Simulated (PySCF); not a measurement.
# AlI⁺: the SCF solver's settings

The same problem is solved with other solver options, one edit a run.

Method: method and basis as typed in the scripts; program: PySCF 2.14.0.

8 further runs of the same task are left out: 1 for a known fault of the program, 7 that didn't finish.

## (1) Starting geometry

AlI⁺: 2 atoms, charge 1, spin multiplicity 2.

Bond lengths: Al1–I2 2.735 Å.

## (2) The base run

Input file input.py:

```python
from pyscf import gto, dft

mol = gto.M(
    atom='Al 0 0 0; I 0 0 2.735',
    basis='def2-svp',
    ecp={'I': 'def2-svp'},
    charge=1,
    spin=1,
    symmetry=True,
    verbose=4,
)
mf = dft.UKS(mol, xc='r2scan')
mf.kernel()
mf.dip_moment()
print('orbital energies (hartree):', [e[max(0, n-3):n+3].round(4) for e, n in zip(mf.mo_energy, mol.nelec)])
```

The run is started by

```console
$ OMP_NUM_THREADS=1 python input.py
```

Its log is not repeated here.

In short: E(SCF) = -539.846491 Eh, 14 cycles, ⟨S²⟩ = 0.764.

The bond length is a typed value, not an optimised one. The dipole of an ion depends on the origin.

## (3) Point-group symmetry off

Run 1 changes point-group symmetry: on → off.

Changes to input.py since step 2:

```diff
@@ -8,3 +8,2 @@
     spin=1,
-    symmetry=True,
     verbose=4,
```

The run is started by

```console
$ OMP_NUM_THREADS=1 python input.py
```

What it wrote:

```text
PySCF version 2.14.0

[INPUT] verbose = 4
[INPUT] num. atoms = 2
[INPUT] num. electrons = 37
[INPUT] charge = 1
[INPUT] spin (= nelec alpha-beta = 2S) = 1
[INPUT] symmetry False subgroup None
[INPUT] Mole.unit = angstrom
[INPUT] Symbol           X                Y                Z      unit          X                Y                Z       unit  Magmom
[INPUT]  1 Al     0.000000000000   0.000000000000   0.000000000000 AA    0.000000000000   0.000000000000   0.000000000000 Bohr   0.0
[INPUT]  2 I      0.000000000000   0.000000000000   2.735000000000 AA    0.000000000000   0.000000000000   5.168400950685 Bohr   0.0

nuclear repulsion = 62.8821182994516
number of shells = 18
number of NR pGTOs = 97
number of NR cGTOs = 44
basis = def2-svp
ecp = {'I': 'def2-svp'}

******** <class 'pyscf.dft.uks.UKS'> ********
method = UKS
initial guess = minao
damping factor = 0
level_shift factor = 0
DIIS = <class 'pyscf.scf.diis.CDIIS'>
diis_start_cycle = 1
diis_space = 8
diis_damp = 0
SCF conv_tol = 1e-09
SCF conv_tol_grad = None
SCF max_cycles = 50
direct_scf = True
direct_scf_tol = 1e-13
number electrons alpha = 19  beta = 18
XC library pyscf.dft.libxc version 7.0.0
    S. Lehtola, C. Steigemann, M. J.T. Oliveira, and M. A.L. Marques.,  SoftwareX 7, 1–5 (2018)
XC functionals = r2scan
    J. W. Furness, A. D. Kaplan, J. Ning, J. P. Perdew, and J. Sun.,  J. Phys. Chem. Lett. 11, 8208-8215 (2020)
    J. W. Furness, A. D. Kaplan, J. Ning, J. P. Perdew, and J. Sun.,  J. Phys. Chem. Lett. 11, 9248-9248 (2020)
    J. W. Furness, A. D. Kaplan, J. Ning, J. P. Perdew, and J. Sun.,  J. Phys. Chem. Lett. 11, 8208-8215 (2020)
    J. W. Furness, A. D. Kaplan, J. Ning, J. P. Perdew, and J. Sun.,  J. Phys. Chem. Lett. 11, 9248-9248 (2020)
radial grids:
    Treutler-Ahlrichs [JCP 102, 346 (1995); DOI:10.1063/1.469408] (M4) radial grids

becke partition: Becke, JCP 88, 2547 (1988); DOI:10.1063/1.454033
pruning grids: <function nwchem_prune>
grids dens level: 3
symmetrized grids: False
atomic radii adjust function: <function treutler_atomic_radii_adjust>
small_rho_cutoff = 0
Set gradient conv threshold to 3.16228e-05
tot grids = 41144
init E= -509.053203742593
[... the frontier-level lines of each cycle are left out ...]

cycle= 1 E= -537.819425810846  delta_E= -28.8  |g|= 2.21  |ddm|= 6.12
cycle= 2 E= -531.804772082678  delta_E= 6.01  |g|= 2.76  |ddm|= 6.11
cycle= 3 E= -539.198884004119  delta_E= -7.39  |g|= 0.677  |ddm|= 4.44

cycle= 4 E= -537.399138373683  delta_E=  1.8  |g|= 1.36  |ddm|= 3.15
cycle= 5 E= -539.808177766967  delta_E= -2.41  |g|= 0.198  |ddm|= 1.98
cycle= 6 E= -539.834346299656  delta_E= -0.0262  |g|=  0.1  |ddm|= 0.378
cycle= 7 E= -539.845573766887  delta_E= -0.0112  |g|= 0.0204  |ddm|= 0.195
cycle= 8 E= -539.84629388423  delta_E= -0.00072  |g|= 0.0112  |ddm|= 0.0744
cycle= 9 E= -539.846468865639  delta_E= -0.000175  |g|= 0.00364  |ddm|= 0.0367
cycle= 10 E= -539.846490056122  delta_E= -2.12e-05  |g|= 0.000811  |ddm|= 0.0102
cycle= 11 E= -539.846490951623  delta_E= -8.96e-07  |g|= 5.53e-05  |ddm|= 0.00214
cycle= 12 E= -539.846490960577  delta_E= -8.95e-09  |g|= 2.59e-05  |ddm|= 0.000351
cycle= 13 E= -539.846490961553  delta_E= -9.76e-10  |g|= 1.15e-06  |ddm|= 7.64e-05
Extra cycle  E= -539.846490961555  delta_E= -1.59e-12  |g|= 4.36e-07  |ddm|= 3.66e-06
converged SCF energy = -539.846490961555  <S^2> = 0.76378105  2S+1 = 2.0137339

WARN: System has nonzero charge 1; the dipole moment is origin-dependent.
Location of origin: [0. 0. 0.]

Dipole moment(X, Y, Z, Debye): -0.00000, -0.00000,  1.79802
orbital energies (hartree): [array([-0.4833, -0.4541, -0.4541, -0.3255, -0.3255, -0.2555]), array([-0.558 , -0.4483, -0.4483, -0.4205, -0.295 , -0.295 ])]
```

It took 3.1 s on 1 thread of Intel Xeon 6975P-C, shared host.

This run: E(SCF) = -539.846491 Eh (no change), 13 cycles, ⟨S²⟩ = 0.764.

## (4) Smearing width 0.01 hartree

Run 2 changes smearing width: none → 0.01 hartree.

Changes to input.py since step 2:

```diff
@@ -1,2 +1,2 @@
-from pyscf import gto, dft
+from pyscf import gto, dft, scf
 
@@ -12,2 +12,3 @@
 mf = dft.UKS(mol, xc='r2scan')
+mf = scf.addons.smearing_(mf, sigma=0.01, method='fermi')
 mf.kernel()
```

The run is started by

```console
$ OMP_NUM_THREADS=1 python input.py
```

What it wrote:

```text
[... 7 set-up lines left out, the same as in an earlier log ...]
[INPUT] symmetry True subgroup None
[... 6 set-up lines left out, the same as in an earlier log ...]
point group symmetry = Coov
symmetry origin: [0.         0.         4.15038258]
symmetry axis x: [1. 0. 0.]
symmetry axis y: [0. 1. 0.]
symmetry axis z: [0. 0. 1.]
num. orbitals of irrep A1 = 18
num. orbitals of irrep E1x = 10
num. orbitals of irrep E1y = 10
num. orbitals of irrep E2x = 3
num. orbitals of irrep E2y = 3
[... 6 set-up lines left out, the same as in an earlier log ...]
******** <class 'pyscf.scf.smearing.SmearingSymAdaptedUKS'> ********
method = SmearingSymAdaptedUKS
[... 26 set-up lines left out, the same as in an earlier log ...]
symmetrized grids: True
[... 2 set-up lines left out, the same as in an earlier log ...]
Freeze 0 electrons in irreps []
    37 free electrons in irreps A1 E1x E1y E2x E2y
[... 2 set-up lines left out, the same as in an earlier log ...]
init E= -509.053203742593
    sigma = 0.01  Optimized mu = -0.63534820918  entropy = 1.38642628952
    Total E(T) = -537.794095031744  Free energy = -537.807959294639  E0 = -537.801027163192
cycle= 1 E= -537.794095031744  delta_E= -28.7  |g|= 3.09  |ddm|= 6.05
    sigma = 0.01  Optimized mu = -0.233484320337  entropy = 1.38668330369
    Total E(T) = -531.706055727599  Free energy = -531.719922560636  E0 = -531.712989144118
cycle= 2 E= -531.706055727599  delta_E= 6.09  |g|= 4.92  |ddm|= 5.95
    sigma = 0.01  Optimized mu = -0.260208788729  entropy = 1.38639843526
    Total E(T) = -539.036387609608  Free energy = -539.050251593961  E0 = -539.043319601785
cycle= 3 E= -539.036387609608  delta_E= -7.33  |g|= 1.77  |ddm|= 4.47
    sigma = 0.01  Optimized mu = -0.379080043985  entropy = 2.68801077131
    Total E(T) = -538.116414872872  Free energy = -538.143294980585  E0 = -538.129854926729
cycle= 4 E= -538.116414872872  delta_E= 0.92  |g|= 2.25  |ddm|= 2.97
    sigma = 0.01  Optimized mu = -0.413352651866  entropy = 2.58898577145
    Total E(T) = -539.787353763303  Free energy = -539.813243621018  E0 = -539.80029869216
cycle= 5 E= -539.787353763303  delta_E= -1.67  |g|= 0.404  |ddm|= 1.35
    sigma = 0.01  Optimized mu = -0.431931535122  entropy = 2.70347853472
    Total E(T) = -539.806067027602  Free energy = -539.833101812949  E0 = -539.819584420275
cycle= 6 E= -539.806067027602  delta_E= -0.0187  |g|= 0.25  |ddm|= 0.304
    sigma = 0.01  Optimized mu = -0.443577923447  entropy = 2.30476438592
    Total E(T) = -539.829348122013  Free energy = -539.852395765872  E0 = -539.840871943943
cycle= 7 E= -539.829348122013  delta_E= -0.0233  |g|= 0.0615  |ddm|= 0.358
    sigma = 0.01  Optimized mu = -0.443592100761  entropy = 2.55099196225
    Total E(T) = -539.828024224531  Free energy = -539.853534144154  E0 = -539.840779184343
cycle= 8 E= -539.828024224531  delta_E= 0.00132  |g|= 0.0385  |ddm|= 0.135
    sigma = 0.01  Optimized mu = -0.444120713556  entropy = 2.46216159404
    Total E(T) = -539.829342924989  Free energy = -539.853964540929  E0 = -539.841653732959
cycle= 9 E= -539.829342924989  delta_E= -0.00132  |g|= 0.0128  |ddm|= 0.0571
    sigma = 0.01  Optimized mu = -0.444081995903  entropy = 2.4830852088
    Total E(T) = -539.829182636952  Free energy = -539.85401348904  E0 = -539.841598062996
cycle= 10 E= -539.829182636952  delta_E= 0.00016  |g|= 0.000936  |ddm|= 0.0129
    sigma = 0.01  Optimized mu = -0.444053813943  entropy = 2.48430660363
    Total E(T) = -539.82917066704  Free energy = -539.854013733077  E0 = -539.841592200058
[... 27 lines of further cycles left out ...]
cycle= 20 E= -539.82916904463  delta_E= -9.36e-09  |g|= 9.02e-06  |ddm|= 6.33e-07
    sigma = 0.01  Optimized mu = -0.444055241945  entropy = 2.48447718462
    Total E(T) = -539.829168963261  Free energy = -539.854013735107  E0 = -539.841591349184
cycle= 21 E= -539.829168963261  delta_E= 8.14e-08  |g|= 9.03e-06  |ddm|= 5.02e-06
    sigma = 0.01  Optimized mu = -0.444055223117  entropy = 2.48447187851
    Total E(T) = -539.829169016329  Free energy = -539.854013735114  E0 = -539.841591375721
cycle= 22 E= -539.829169016329  delta_E= -5.31e-08  |g|= 8.82e-06  |ddm|= 3.39e-06
    sigma = 0.01  Optimized mu = -0.444055282552  entropy = 2.48447154828
    Total E(T) = -539.829169019631  Free energy = -539.854013735114  E0 = -539.841591377372
cycle= 23 E= -539.829169019631  delta_E= -3.3e-09  |g|= 8.8e-06  |ddm|= 5.73e-07
    sigma = 0.01  Optimized mu = -0.444055240586  entropy = 2.48446793064
    Total E(T) = -539.829169055808  Free energy = -539.854013735115  E0 = -539.841591395461
cycle= 24 E= -539.829169055808  delta_E= -3.62e-08  |g|= 9.22e-06  |ddm|= 2.34e-06
    sigma = 0.01  Optimized mu = -0.444055229633  entropy = 2.48446763198
    Total E(T) = -539.829169058794  Free energy = -539.854013735114  E0 = -539.841591396954
cycle= 25 E= -539.829169058794  delta_E= -2.99e-09  |g|= 9.27e-06  |ddm|= 1.85e-07
    sigma = 0.01  Optimized mu = -0.444055217205  entropy = 2.48446818002
    Total E(T) = -539.829169053315  Free energy = -539.854013735115  E0 = -539.841591394215
cycle= 26 E= -539.829169053315  delta_E= 5.48e-09  |g|= 9.17e-06  |ddm|= 3.75e-07
    sigma = 0.01  Optimized mu = -0.444055239613  entropy = 2.48447139885
    Total E(T) = -539.829169021126  Free energy = -539.854013735114  E0 = -539.84159137812
cycle= 27 E= -539.829169021126  delta_E= 3.22e-08  |g|= 8.88e-06  |ddm|= 1.91e-06
    sigma = 0.01  Optimized mu = -0.44405523976  entropy = 2.48446649858
    Total E(T) = -539.829169070128  Free energy = -539.854013735114  E0 = -539.841591402621
cycle= 28 E= -539.829169070128  delta_E= -4.9e-08  |g|= 9.45e-06  |ddm|= 2.93e-06
    sigma = 0.01  Optimized mu = -0.444055243004  entropy = 2.48446639877
    Total E(T) = -539.829169071126  Free energy = -539.854013735114  E0 = -539.84159140312
cycle= 29 E= -539.829169071126  delta_E= -9.98e-10  |g|= 9.47e-06  |ddm|= 1.02e-07
    sigma = 0.01  Optimized mu = -0.444055264456  entropy = 2.48447733001
    Total E(T) = -539.829168961808  Free energy = -539.854013735108  E0 = -539.841591348458
Extra cycle  E= -539.829168961808  delta_E= 1.09e-07  |g|= 8.96e-06  |ddm|= 6.75e-06
converged SCF energy = -539.829168961808  <S^2> = 1.0658141e-14  2S+1 = 1

WARN: System has nonzero charge 1; the dipole moment is origin-dependent.
Location of origin: [0. 0. 0.]

Dipole moment(X, Y, Z, Debye):  0.00000,  0.00000,  3.15033
orbital energies (hartree): [array([-0.4668, -0.4668, -0.4519, -0.3046, -0.3046, -0.2378]), array([-0.5691, -0.4668, -0.4668, -0.4519, -0.3046, -0.3046])]
```

Wall time 6.2 s (1 thread of Intel Xeon 6975P-C, shared host).

Result: E(SCF) = -539.829169 Eh, ⟨S²⟩ = 0.000.

Smearing with one chemical potential does not keep the typed spin. The energy is that at the smeared occupations, without the entropy term. Smearing with one chemical potential need not keep the typed spin, and ⟨S²⟩ has no meaning at fractional occupations. Both spins end with the same levels: the smearing has lost the typed open shell.

## (5) Comparison

| run | E(SCF) (hartree) | from base (eV) | cycles | gap, α spin (eV) |
| --- | --- | --- | --- | --- |
| base | -539.846491 | 0 | 14 | 3.50 |
| point-group symmetry off | -539.846491 | 0.0000 | 13 | 3.50 |
| smearing width 0.01 hartree | -539.829169 | not comparable | 29 | n/a |

Wall time on 1 thread of Intel Xeon 6975P-C, shared host, start-up included: base 3.4 s; point-group symmetry off 3.1 s; smearing width 0.01 hartree 6.2 s.

Distance from each run's final energy (log10 hartree) by cycle:

| run | cycle 1 | cycle 2 | cycle 3 | cycle 5 | cycle 8 | cycle 12 |
| --- | --- | --- | --- | --- | --- | --- |
| base | 0.3 | 0.9 | -0.2 | -1.4 | -3.7 | -9.0 |
| point-group symmetry off | 0.3 | 0.9 | -0.2 | -1.4 | -3.7 | -9.0 |
| smearing width 0.01 hartree | 0.3 | 0.9 | -0.1 | -1.4 | -2.9 | -6.2 |

**Reading.** No change of the SCF energy comes from point-group symmetry off.
